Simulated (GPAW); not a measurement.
Crystal: NbRu3C.

```
CELL_PARAMETERS angstrom
4.06514 0.00000 0.00000
0.00000 4.06514 0.00000
0.00000 0.00000 4.06514
ATOMIC_POSITIONS crystal
Ru 0.50000 0.50000 0.00000
Ru 0.50000 0.00000 0.50000
Ru 0.00000 0.50000 0.50000
Nb 0.00000 0.00000 0.00000
C 0.50000 0.50000 0.50000
```

The cell comes from a database or a generator and needn't be the stable form of this composition.

- Program: GPAW 26.7.0
- Task: relaxation of cell and atoms
- Functional: PBEsol
- Dispersion: D3(BJ)+ATM
- Potentials or basis: PAW data sets generated in the run's folder for this functional
- Cutoff: 800 eV
- Basis: pw
- k mesh: 5 × 5 × 5
- Occupations: fermi-dirac, width 0.05 eV
- Spin: no spin polarisation

At the start: pressure -16.6 GPa; volume 13.44 Å³/atom.

Task: Where does the relaxation end?

Result: Over 4 steps the energy falls by 41.8 meV/atom and the volume is 12.67 Å³/atom (-5.7 %); space group Pm-3m (No. 221, to 0.05 Å).

Step by step:
```tsv
step	energy change (eV)	largest force (eV/Å)	pressure (GPa)	volume (Å³)
1	0.0000	0.0000	-16.58	67.18
2	-0.0748	0.0000	-13.60	66.38
3	-0.2079	0.0000	1.22	63.09
4	-0.2088	0.0000	-0.07	63.34
```

Final structure:
```yaml
crystal:
  lattice:
    - [3.98624, 0.00000, 0.00000]
    - [0.00000, 3.98624, 0.00000]
    - [0.00000, 0.00000, 3.98624]
  atoms:
    - { symbol: Ru, position: [0.50000, 0.50000, 0.00000] }
    - { symbol: Ru, position: [0.50000, 0.00000, 0.50000] }
    - { symbol: Ru, position: [0.00000, 0.50000, 0.50000] }
    - { symbol: Nb, position: [0.00000, 0.00000, 0.00000] }
    - { symbol: C, position: [0.50000, 0.50000, 0.50000] }
```

Caveat: the real-space grid changes only in steps as the cell moves; pairwise dispersion overbinds metals, which lowers pressure and volume.

Run time: the GPAW run behind this (5 atoms in its input) took 69 s of wall time on one thread of AMD EPYC 9R45 (Zen 5). The host was shared, so the time is rough.
